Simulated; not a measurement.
The system is Cr3Ni.

```xyz
4
Lattice="0.0000 2.8799 2.8799 2.8799 0.0000 2.8799 2.8799 2.8799 0.0000" Properties=species:S:1:pos:R:3 pbc="T T T"
Ni    0.0000    0.0000    0.0000
Cr    2.8799    2.8799    2.8799
Cr    1.4400    1.4400    1.4400
Cr    4.3199    4.3199    4.3199
```

The cell comes from a database or a generator and needn't be the stable form of this composition.

| Item | Value |
| --- | --- |
| Program | unnamed code |
| Task | single point |
| Functional | PBE |
| Potentials or basis | built-in PAW |
| Cutoff | 420 eV (not typed: the program's choice for these potentials) |
| k mesh | 8 × 8 × 8 |
| Occupations | fermi-dirac, width 0.05 eV |
| Spin | collinear spin, ferromagnetic start |
| Starting moments | [1.0, 3.0, 3.0, 3.0] μB |

On this cell: pressure 0.2 GPa; largest force zero by symmetry; net moment 3.52 μB per cell; site moments Ni +0.69; Cr -1.10, +1.84 μB; band gap on the k mesh none (metal or under the smearing width).

The same run follows on a disturbed copy (atoms moved at random, drawn with an rms of 0.05 Å):

```xyz
4
Lattice="0.0000 2.8799 2.8799 2.8799 0.0000 2.8799 2.8799 2.8799 0.0000" Properties=species:S:1:pos:R:3 pbc="T T T"
Ni    0.0097   -0.0066   -0.0281
Cr    2.9019    2.8848    2.8685
Cr    1.4299    1.4754    1.4606
Cr    4.2890    4.3198    4.3531
```

Question: What changes?

Answer: The energy (extrapolated to zero smearing) moves by +7.1 meV/atom; pressure 0.4 GPa; largest force 0.484 eV/Å; net moment 3.49 μB per cell; site moments Ni +0.68; Cr -1.09, +1.81 μB; band gap on the k mesh none (metal or under the smearing width).

Forces in eV/Å, atoms in the order of the input:
```
Ni  -0.174  0.177  0.415
Cr  -0.239  0.027  0.126
Cr   0.099 -0.321 -0.203
Cr   0.314  0.116 -0.338
```

Stress tensor (GPa, compression positive):
```
 0.46  0.08 -0.53
 0.08  0.49 -0.13
-0.53 -0.13  0.39
```

Caveats: the starting moments weren't kept.

Timing: of two timed runs behind this (PBE single point; inputs of 4 atoms), the shorter needed 5.7 s of wall time and the longer 58 s, on 2 threads of AMD EPYC 9R14 (Zen 4). Launch command: `dft run input.yaml --threads 2 --pin off --max-ram 5120MiB --backend cpu --events-out ev --progress --plain --runs-dir out`. The hosts were shared with other jobs. The program was a development build.
